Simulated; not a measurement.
# CaSi2N2: one candidate of a structure search, part 3 of 3

Aim: relax a trial structure of CaSi2N2 and see where it ends.

DFT PBE, scalar-relativistic, plane waves, PAW. Earlier steps stand in the parts before.

## 6. Relaxation on the finer mesh

The end of the coarse run is made exact in the group found at a tolerance of 0.06 Å and reduced to its primitive cell.

input.yaml reads:

```yaml
crystal:
  lattice:
    - [-1.9460895024, 1.9460895024, 5.0190598843]
    - [1.9460895024, -1.9460895024, 5.0190598843]
    - [1.9460895024, 1.9460895024, -5.0190598843]
  atoms:
    - { symbol: Ca, position: [0.0, 0.0, 0.0] }
    - { symbol: Si, position: [0.75, 0.25, 0.5] }
    - { symbol: Si, position: [0.25, 0.75, 0.5] }
    - { symbol: "N", position: [0.7537414727, 0.7537414727, 0.0] }
    - { symbol: "N", position: [0.2462585273, 0.2462585273, 0.0] }
basis:
  ecutwfc: 420
kpoints:
  mp_grid: { grid: [14, 14, 14] }
hamiltonian:
  xc: pbe
scf:
  occupations: { method: gaussian, width: 0.1 }
output:
  forces: true
  stress: true
  eigenvalues: true
relax:
  adjacent_minimum: "off"
  f_tol: 0.01
  max_steps: 80
  cell: { stress_tol: 0.05 }
```

Run with:

```console
$ dft run input.yaml --threads 1 --pin off --max-ram 2560MiB --backend cpu --events-out ev --progress --plain --runs-dir out
```

What it wrote:

```text
Warning: RAYON_NUM_THREADS=1 ignored (pool sized by the plan → 1); use --threads N
basis.fft_grid_basis auto: the FFT boxes are laid along the combinations [[1, 0, 1], [0, 1, 1], [0, 0, 1]] of the cell's own vectors, 3.892, 3.892 and 5.724 Å long. The dense box has 27×27×40 points. Along the cell's own vectors, as sized, it would have 40×40×40, 2.19 times as many. Of the 16 symmetry operations that the crystal satisfies within crystal.symmetry.tolerance (time reversal apart; of a slab, those that keep its plane) the dense box along the cell's own vectors carries 16, and the one as laid loses 12 of those. basis.fft_grid_basis: typed keeps the cell's own vectors: state it where this run's energies or levels are differenced outside the engine with another run's, or held beside a run that keeps those vectors.
Engine: dft, x86_64-unknown-linux-gnu
Pseudopotentials: kind: paw
Pseudopotential: Ca, paw, valence charge 10, recommended cutoff 420 eV (normal), Ca.paw
Pseudopotential: Si, paw, valence charge 4, recommended cutoff 420 eV (normal), Si.paw
Pseudopotential: N, paw, valence charge 5, recommended cutoff 420 eV (normal), N.paw
Functional definition: PBE
  parameter kappa = 0.804
  parameter beta = 0.06672455060314922
  exchange = pbe_x(kappa = kappa, mu = beta*pi^2/3)
  correlation = pbe_c(beta = beta)
Crystal: 5 atoms, lattice volume = 76.034 Å³
Basis set: ecut = 420 eV, 1485 PW (Γ), FFT grids on a1+a3, a2+a3, a3, exchange–correlation on 54×54×80 points (8 copies of the dense FFT grid, shifted against one another)
Bands: 19, of which v1, the nominal top of the filled ones, is band 14 counted from 1 (13 counted from 0)
Symmetry: 16 space group operations
Space group: I4/mmm (ITA 139), of the structure as read, at distance tolerance 4.2e-5 Å
k-points: 244 of 2744
Non-local potential: Ca, projectors of the file, l = 0: 3, l = 1: 2, l = 2: 2
Non-local potential: Si, projectors of the file, l = 0: 2, l = 1: 2, l = 2: 2
Non-local potential: N, projectors of the file, l = 0: 2, l = 1: 2, l = 2: 1
PAW form: soft (Blöchl's): semilocal exchange-correlation on the pseudo side does not see the compensation charge
PAW one-centre angular grid: Ca, 110 points (default); XC on 64 Gauss nodes
PAW one-centre angular grid: Si, 110 points (default); XC on 64 Gauss nodes
PAW one-centre angular grid: N, 110 points (default); XC on 64 Gauss nodes
Initial density: superposition of atomic densities (neutral atoms: chi_scale 0, normalization atom), corrected by the library's trained network
Initial wavefunctions: pseudopotential atomic-orbital guess
Functional: x = pbe(κ = 0.804, μ = 0.2195149727645171), c = pbe(β = 0.06672455060314922)
SCF iter   1: F=—  HF=-3856.108128 eV  |F-HF|=—  |Δ(HF+E_count)|=         —  Δρ=1.04e-2  dr2=7.91e-2  ethr=1.77e-3  ⟨swp⟩=8.2  Hψ=30003  notcnv=0
preconditioner: auto → Kerker (q_TF=auto, 2.310 Å⁻¹)  [metal: Δε(μ)=0.010 eV  Ē_g=9.979 eV  σ=0.100 eV  W_gap=0.06  n_scr=14 (ndim 8)  ℏωp=19.0 eV  f_vac=0.000  D(μ)=2.77/eV (n_scr^D=24)]
SCF iter   2: F=—  HF=-3856.095780 eV  |F-HF|=—  |Δ(HF+E_count)|=   1.23e-2  Δρ=4.67e-3  dr2=1.32e-2  ethr=2.82e-4  ⟨swp⟩=2.6  Hψ=8754  notcnv=0  defer=2
SCF iter   3: F=—  HF=-3856.096362 eV  |F-HF|=—  |Δ(HF+E_count)|=   5.83e-4  Δρ=2.03e-3  dr2=4.10e-3  ethr=4.71e-5  ⟨swp⟩=1.0  Hψ=4555  notcnv=0  defer=2
SCF iter   4: F=—  HF=-3856.097463 eV  |F-HF|=—  |Δ(HF+E_count)|=   1.10e-3  Δρ=5.26e-4  dr2=3.08e-4  ethr=1.46e-5  ⟨swp⟩=2.6  Hψ=6332  notcnv=0  defer=3
SCF iter   5: F=—  HF=-3856.097646 eV  |F-HF|=—  |Δ(HF+E_count)|=   1.84e-4  Δρ=1.44e-4  dr2=3.60e-5  ethr=1.10e-6  ⟨swp⟩=2.0  Hψ=5665  notcnv=0  defer=3
SCF iter   6: F=—  HF=-3856.097677 eV  |F-HF|=—  |Δ(HF+E_count)|=   3.08e-5  Δρ=5.32e-5  dr2=6.98e-6  ethr=1.29e-7  ⟨swp⟩=2.0  Hψ=5874  notcnv=0  defer=12
SCF iter   7: F=—  HF=-3856.097677 eV  |F-HF|=—  |Δ(HF+E_count)|=   7.41e-8  Δρ=1.58e-5  dr2=3.18e-7  ethr=2.49e-8  ⟨swp⟩=2.1  Hψ=5579  notcnv=0  defer=17
SCF iter   8: F=-3856.097677 eV  HF=-3856.097677 eV  |F-HF|=7.95e-9  |Δ(HF+E_count)|=   2.29e-8  Δρ=3.39e-6  dr2=9.87e-9  ethr=3.57e-10  ⟨swp⟩=7.3  Hψ=21028  notcnv=0
SCF 1 converged in 8 iterations: F = -3856.097677 eV  dr2 = 9.87e-9
relax step   1: F+E_penalty+E_count = -3856.09767705 eV  Δ(F+E_penalty+E_count) = +0.000e0 eV  max|allowed force component| = 2.590e-2 eV/Å  Δτ_max = 0.0000 Å  P = -0.638 GPa  Ω = 76.034 Å³  (8 SCF iters, dr2 threshold 1.00e-7 eV, accepted)
Crystal: 5 atoms, lattice volume = 75.829 Å³
Initial density: handed on by an earlier stage of this run
Initial wavefunctions: those handed on with the density
iter 1 solved again at ethr=6.90e-7 eV; its pass at ethr=3.10e-3 eV (dr2=1.93e-4 eV) is discarded
SCF iter   1: F=—  HF=-3856.098808 eV  |F-HF|=—  |Δ(HF+E_count)|=         —  Δρ=3.79e-4  dr2=1.89e-4  ethr=6.90e-7  ⟨swp⟩=2.5  Hψ=29478  notcnv=0
preconditioner: auto → Kerker (q_TF=auto, 2.311 Å⁻¹)  [metal: Δε(μ)=0.005 eV  Ē_g=10.084 eV  σ=0.100 eV  W_gap=0.03  n_scr=14 (ndim 8)  ℏωp=19.1 eV  f_vac=0.004  D(μ)=2.78/eV (n_scr^D=24)]
SCF iter   2: F=—  HF=-3856.098777 eV  |F-HF|=—  |Δ(HF+E_count)|=   3.07e-5  Δρ=1.53e-4  dr2=5.46e-5  ethr=6.74e-7  ⟨swp⟩=2.3  Hψ=6640  notcnv=0
SCF iter   3: F=—  HF=-3856.098765 eV  |F-HF|=—  |Δ(HF+E_count)|=   1.26e-5  Δρ=7.09e-5  dr2=9.78e-6  ethr=1.95e-7  ⟨swp⟩=1.9  Hψ=5003  notcnv=0
SCF iter   4: F=-3856.098762 eV  HF=-3856.098762 eV  |F-HF|=6.30e-8  |Δ(HF+E_count)|=   2.59e-6  Δρ=1.98e-5  dr2=4.22e-7  ethr=1.79e-9  ⟨swp⟩=4.8  Hψ=22784  notcnv=0
the search or the solves at the SCF's close seem to have found levels that the self-consistency loop had missed (the run counts 1). By its estimate they hold under 1e-12 electrons; where the run keeps them, the occupations were computed again with them
SCF 2 converged in 4 iterations: F = -3856.098762 eV  dr2 = 4.22e-7
relax step   2: F+E_penalty+E_count = -3856.09876217 eV  Δ(F+E_penalty+E_count) = -1.085e-3 eV  max|allowed force component| = 8.507e-3 eV/Å  Δτ_max = 0.0019 Å  P = -0.349 GPa  Ω = 75.829 Å³  energy of the carried Pulay correction = +3.166e-4 eV  (4 SCF iters, dr2 threshold 5.00e-7 eV, accepted)
Crystal: 5 atoms, lattice volume = 75.680 Å³
iter 1 solved again at ethr=1.33e-6 eV; its pass at ethr=3.10e-3 eV (dr2=3.72e-4 eV) is discarded
SCF iter   1: F=—  HF=-3856.099688 eV  |F-HF|=—  |Δ(HF+E_count)|=         —  Δρ=6.16e-4  dr2=3.64e-4  ethr=1.33e-6  ⟨swp⟩=2.2  Hψ=29572  notcnv=0
preconditioner: auto → Kerker (q_TF=auto, 2.312 Å⁻¹)  [metal: Δε(μ)=0.013 eV  Ē_g=10.114 eV  σ=0.100 eV  W_gap=0.07  n_scr=14 (ndim 8)  ℏωp=19.1 eV  f_vac=0.004  D(μ)=2.78/eV (n_scr^D=24)]
SCF iter   2: F=—  HF=-3856.099620 eV  |F-HF|=—  |Δ(HF+E_count)|=   6.85e-5  Δρ=2.39e-4  dr2=9.79e-5  ethr=1.30e-6  ⟨swp⟩=2.1  Hψ=6330  notcnv=0
SCF iter   3: F=—  HF=-3856.099602 eV  |F-HF|=—  |Δ(HF+E_count)|=   1.73e-5  Δρ=1.21e-4  dr2=2.85e-5  ethr=3.49e-7  ⟨swp⟩=1.6  Hψ=4781  notcnv=0
SCF iter   4: F=—  HF=-3856.099597 eV  |F-HF|=—  |Δ(HF+E_count)|=   5.70e-6  Δρ=2.87e-5  dr2=1.19e-6  ethr=1.02e-7  ⟨swp⟩=2.3  Hψ=5706  notcnv=0
SCF iter   5: F=-3856.099597 eV  HF=-3856.099597 eV  |F-HF|=3.35e-8  |Δ(HF+E_count)|=   1.70e-7  Δρ=9.57e-6  dr2=8.16e-8  ethr=1.79e-9  ⟨swp⟩=6.2  Hψ=21108  notcnv=0
SCF 3 converged in 5 iterations: F = -3856.099597 eV  dr2 = 8.16e-8
relax step   3: F+E_penalty+E_count = -3856.09959680 eV  Δ(F+E_penalty+E_count) = -8.346e-4 eV  max|allowed force component| = 7.765e-3 eV/Å  Δτ_max = 0.0034 Å  P = -0.008 GPa  Ω = 75.680 Å³  energy of the carried Pulay correction = +5.492e-4 eV  (5 SCF iters, dr2 threshold 5.00e-7 eV, accepted)
Crystal: 5 atoms, lattice volume = 75.686 Å³
iter 1 solved again at ethr=1.18e-8 eV; its pass at ethr=3.10e-3 eV (dr2=3.29e-6 eV) is discarded
SCF iter   1: F=—  HF=-3856.099596 eV  |F-HF|=—  |Δ(HF+E_count)|=         —  Δρ=7.49e-5  dr2=4.44e-6  ethr=1.18e-8  ⟨swp⟩=2.3  Hψ=29618  notcnv=0
preconditioner: auto → Kerker (q_TF=auto, 2.312 Å⁻¹)  [metal: Δε(μ)=0.009 eV  Ē_g=10.118 eV  σ=0.100 eV  W_gap=0.05  n_scr=14 (ndim 8)  ℏωp=19.1 eV  f_vac=0.004  D(μ)=2.78/eV (n_scr^D=24)]
SCF iter   2: F=—  HF=-3856.099603 eV  |F-HF|=—  |Δ(HF+E_count)|=   6.55e-6  Δρ=4.03e-5  dr2=1.70e-6  ethr=1.18e-8  ⟨swp⟩=2.0  Hψ=7492  notcnv=0
SCF iter   3: F=—  HF=-3856.099602 eV  |F-HF|=—  |Δ(HF+E_count)|=   4.16e-7  Δρ=1.65e-5  dr2=3.19e-7  ethr=6.07e-9  ⟨swp⟩=2.8  Hψ=6864  notcnv=0
SCF iter   4: F=—  HF=-3856.099602 eV  |F-HF|=—  |Δ(HF+E_count)|=   3.86e-8  Δρ=5.73e-6  dr2=6.26e-8  ethr=1.14e-9  ⟨swp⟩=2.2  Hψ=6573  notcnv=0
SCF iter   5: F=-3856.099602 eV  HF=-3856.099602 eV  |F-HF|=2.53e-9  |Δ(HF+E_count)|=   7.54e-9  Δρ=1.79e-6  dr2=4.45e-9  ethr=3.34e-11  ⟨swp⟩=3.1  Hψ=18125  notcnv=0
SCF 4 converged in 5 iterations: F = -3856.099602 eV  dr2 = 4.45e-9
relax step   4: F+E_penalty+E_count = -3856.09960242 eV  Δ(F+E_penalty+E_count) = -5.620e-6 eV  max|allowed force component| = 2.600e-3 eV/Å  Δτ_max = 0.0005 Å  P = +0.000 GPa  Ω = 75.686 Å³  energy of the carried Pulay correction = +5.388e-4 eV  (5 SCF iters, dr2 threshold 9.35e-9 eV, accepted)
Initial wavefunctions: pseudopotential atomic-orbital guess (no wavefunctions were taken with the density)
iter 1 solved again at ethr=1.59e-7 eV; its pass at ethr=3.10e-3 eV (dr2=4.45e-5 eV) is discarded
SCF iter   1: F=—  HF=-3856.099107 eV  |F-HF|=—  |Δ(HF+E_count)|=         —  Δρ=2.16e-5  dr2=5.31e-8  ethr=1.59e-7  ⟨swp⟩=3.2  Hψ=43053  notcnv=0
preconditioner: auto → Kerker (q_TF=auto, 2.312 Å⁻¹)  [metal: Δε(μ)=0.010 eV  Ē_g=10.117 eV  σ=0.100 eV  W_gap=0.05  n_scr=14 (ndim 8)  ℏωp=19.1 eV  f_vac=0.004  D(μ)=2.78/eV (n_scr^D=24)]
SCF iter   2: F=—  HF=-3856.099113 eV  |F-HF|=—  |Δ(HF+E_count)|=   6.92e-6  Δρ=1.11e-5  dr2=1.30e-8  ethr=1.89e-10  ⟨swp⟩=2.5  Hψ=8432  notcnv=0
SCF iter   3: F=—  HF=-3856.099114 eV  |F-HF|=—  |Δ(HF+E_count)|=   4.50e-8  Δρ=3.49e-6  dr2=2.13e-9  ethr=4.65e-11  ⟨swp⟩=2.5  Hψ=6948  notcnv=0
SCF iter   4: F=—  HF=-3856.099114 eV  |F-HF|=—  |Δ(HF+E_count)|=   5.02e-9  Δρ=5.29e-7  dr2=4.79e-10  ethr=7.61e-12  ⟨swp⟩=2.0  Hψ=6933  notcnv=0
SCF iter   5: F=—  HF=-3856.099114 eV  |F-HF|=—  |Δ(HF+E_count)|=  3.12e-10  Δρ=2.33e-7  dr2=6.69e-11  ethr=1.71e-12  ⟨swp⟩=2.0  Hψ=5895  notcnv=0
SCF iter   6: F=-3856.099114 eV  HF=-3856.099114 eV  |F-HF|=3.64e-12  |Δ(HF+E_count)|=  2.73e-11  Δρ=8.11e-8  dr2=1.88e-12  ethr=1.00e-12  ⟨swp⟩=5.1  Hψ=17666  notcnv=0
SCF 5 converged in 6 iterations: F = -3856.099114 eV  dr2 = 1.88e-12
relax step   5: F+E_penalty+E_count = -3856.09911354 eV  Δ(F+E_penalty+E_count) = +4.889e-4 eV  max|allowed force component| = 2.548e-3 eV/Å  Δτ_max = 0.0000 Å  P = -0.010 GPa  Ω = 75.686 Å³  stress off target by 2.75e-2 GPa  SCF on the basis re-selected at this cell (its energy is not comparable with the rows above)  (6 SCF iters)
basis re-selected at this cell: Δ(F+E_penalty+E_count) = +4.889e-4 eV, ΔP = -0.010 GPa vs the last step (what re-selecting the basis moved, of the pressure what is left beyond the Pulay correction that the steps carried, after the strain that the cell walked since its last selection, with what the two solves' SCF thresholds leave and, on support functions, any second-order correction that the steps lacked; it is no measure of the basis error at this ecutwfc). This SCF's stress stands 2.75e-2 GPa from its target on what of the cell is left free (relax.cell.stress_tol is 5.00e-2 GPa) and its largest allowed force component is 2.55e-3 eV/Å (relax.f_tol is 1.00e-2 eV/Å): within both
SCF converged after 6 iterations
Free energy (F): -3856.099114 eV
Harris-Foulkes:  -3856.099114 eV  (|F-HF|=3.64e-12)
Internal energy: -3856.085226 eV  (E = F + TS)
E sigma→0 (E₀):  -3856.092170 eV
Entropy (-TS):   -0.013887 eV (-2.777 meV/atom)
Fermi energy:    8.686887 eV
--- Per-component energies (eV) ---
  E_band       = -121.992888
  E_kinetic    = 628.245548
  E_local      = -1369.360421  (includes V_loc(G=0)·N_el)
  E_nonlocal   = 203.811153
  E_hartree    = 471.337056
  E_xc         = -370.125680
  E_vxc        = -420.823680  (∫ρ·V_xc dr)
  E_paw        = -2137.231009  (= ΣΔE_a)
  E_vpaw       = -106.539789  (= ΣTr[D̂ρ^β])
  E_aug_tail   = 0.000187  (compensation charges beyond the density's cutoff)
  E_ewald      = -1282.762061
  E_smearing   = -0.013887  (= −TS)
  E_closure    = -0.000000  (closes the sum)
  Σ components = -3856.099114   (vs F -3856.099114, Δ=0.00e0)
--- Forces (eV/Å), atoms counted from 1 ---
  atom   1  Ca     0.00000000     0.00000000     0.00000000
  atom   2  Si    -0.00000000    -0.00000000     0.00000000
  atom   3  Si     0.00000000     0.00000000    -0.00000000
  atom   4  N      0.00000000     0.00000000    -0.00254768
  atom   5  N     -0.00000000     0.00000000     0.00254768
  max |Σ_I F_I| component: 6.51e-18 eV/Å
--- Stress (GPa, compression-positive) ---
       -0.027528      -0.000000      -0.000000
       -0.000000      -0.027528       0.000000
       -0.000000       0.000000       0.024949
  P = ⅓ Tr σ = -0.0100 GPa (-0.100 kbar)
--- Band table (eV; the first three rows and the last of 244) ---
  k-point 0: bands = ["-32.1080", "-13.2405", "-13.1353", "-13.1353", "-10.2951", "-6.3488", "-0.5108", "-0.5108", "2.0893", "4.1612", "4.1612", "4.9419", "5.3137", "5.9411", "8.8196", "10.5165", "12.1945", "12.8299", "12.9010"]
  k-point 1: bands = ["-32.1075", "-13.2402", "-13.1402", "-13.1393", "-10.2221", "-6.4695", "-0.7105", "-0.2606", "2.1628", "3.4963", "4.2004", "5.2872", "5.3412", "6.1828", "8.7099", "10.7486", "11.8225", "12.7176", "12.8521"]
  k-point 2: bands = ["-32.1059", "-13.2395", "-13.1534", "-13.1506", "-10.0071", "-6.7701", "-1.1827", "0.4207", "2.2221", "2.3837", "4.3139", "5.1423", "6.1882", "6.7069", "8.4308", "11.1369", "11.2797", "12.4488", "12.7263"]
  k-point 243: bands = ["-32.1078", "-13.3500", "-13.1367", "-13.1367", "-10.0141", "-6.4857", "-0.4676", "-0.4676", "1.2776", "4.1240", "4.1240", "4.6778", "5.9864", "7.3314", "8.4713", "11.0419", "11.4280", "11.5123", "11.5123"]
--- Relaxed structure (4 steps of the walk, 4 accepted, 1 SCFs on fresh bases) ---
  F+E_penalty+E_count = -3856.09911354 eV   max|allowed force component| = 2.548e-3 eV/Å   (the final SCF, on the basis selected at the relaxed cell)
  cell:  # Å, volume = 75.6862 Å³
    - [-1.94012272061577, 1.94012272061577, 5.026880078518079]
    - [1.94012272061577, -1.94012272061577, 5.026880078518079]
    - [1.94012272061577, 1.94012272061577, -5.026880078518079]
  atoms:
    - { symbol: Ca, position: [-2.592203793089548e-20, -2.5922037930895463e-20, 1.4535352060274042e-35] }
    - { symbol: Si, position: [0.75, 0.24999999999999997, 0.4999999999999999] }
    - { symbol: Si, position: [0.24999999999999997, 0.75, 0.4999999999999999] }
    - { symbol: N, position: [0.7542281059500591, 0.7542281059500591, 5.423753824215885e-35] }
    - { symbol: N, position: [0.24577189404994113, 0.24577189404994113, 2.1035741735418512e-35] }
```

Wall time 4 min (1 thread of Intel Xeon at 2.50GHz (Skylake/Cascade Lake), shared host); peak memory 0.6 GiB.

The steps of the relaxation:

| step | energy from step 1 (eV/cell) | largest force component (eV/Å) | pressure (GPa) | volume (Å³) |
| --- | --- | --- | --- | --- |
| 1 | 0.0000 | 0.0259 | -0.64 | 76.03 |
| 2 | -0.0011 | 0.0085 | -0.35 | 75.83 |
| 3 | -0.0019 | 0.0078 | -0.01 | 75.68 |
| 4 | -0.0019 | 0.0026 | 0.00 | 75.69 |
| 5 | -0.0014 | 0.0025 | -0.01 | 75.69 |

Step 1 is the start. Step 5 repeats the geometry before it on a plane-wave basis chosen anew for that cell, so its energy need not be comparable with the rows above.

Lengths and angles in the start's conventional setting:

|  | before | after | change |
| --- | --- | --- | --- |
| a (Å) | 3.892 | 3.880 | -0.3 % |
| b (Å) | 3.892 | 3.880 | -0.3 % |
| c (Å) | 10.038 | 10.054 | +0.2 % |
| volume (Å³/atom) | 15.21 | 15.14 | -0.5 % |
| shortest distance (Å) | 1.946 | 1.941 | -0.3 % |
| space group (0.01 Å) | I4/mmm | I4/mmm | same |

Forces and stress were held to the start's 16 operations: a distortion of lower symmetry was not tested.

## 7. Outcome

The summary covers parts 1 to 3. Changes of volume or cell count from the first structure of part 1.

| quantity | value |
| --- | --- |
| symmetry at the end (tolerance 0.05 Å) | space group I4/mmm (No. 139) |
| conventional cell | a = 3.880 Å, b = 3.880 Å, c = 10.054 Å, α = 90.00°, β = 90.00°, γ = 90.00° |
| volume | 15.14 Å³/atom |
| energy over the elements (uncorrected; H, N, O, F and Cl as molecules) | +0.08 eV/atom |
| gap on the mesh | none (metal) |

What this shows: The space group I4/mmm (No. 139) is kept, and the volume per atom grows by 11.2 % from the first guess. The formation energy is positive, so the separate elements lie lower. No finished test with a distortion of lower symmetry is shown, so the end may be a saddle point. A spin-polarised run here lost its starting moments, which speaks against magnetism, though one start doesn't rule it out. Other magnetic orders were not searched.
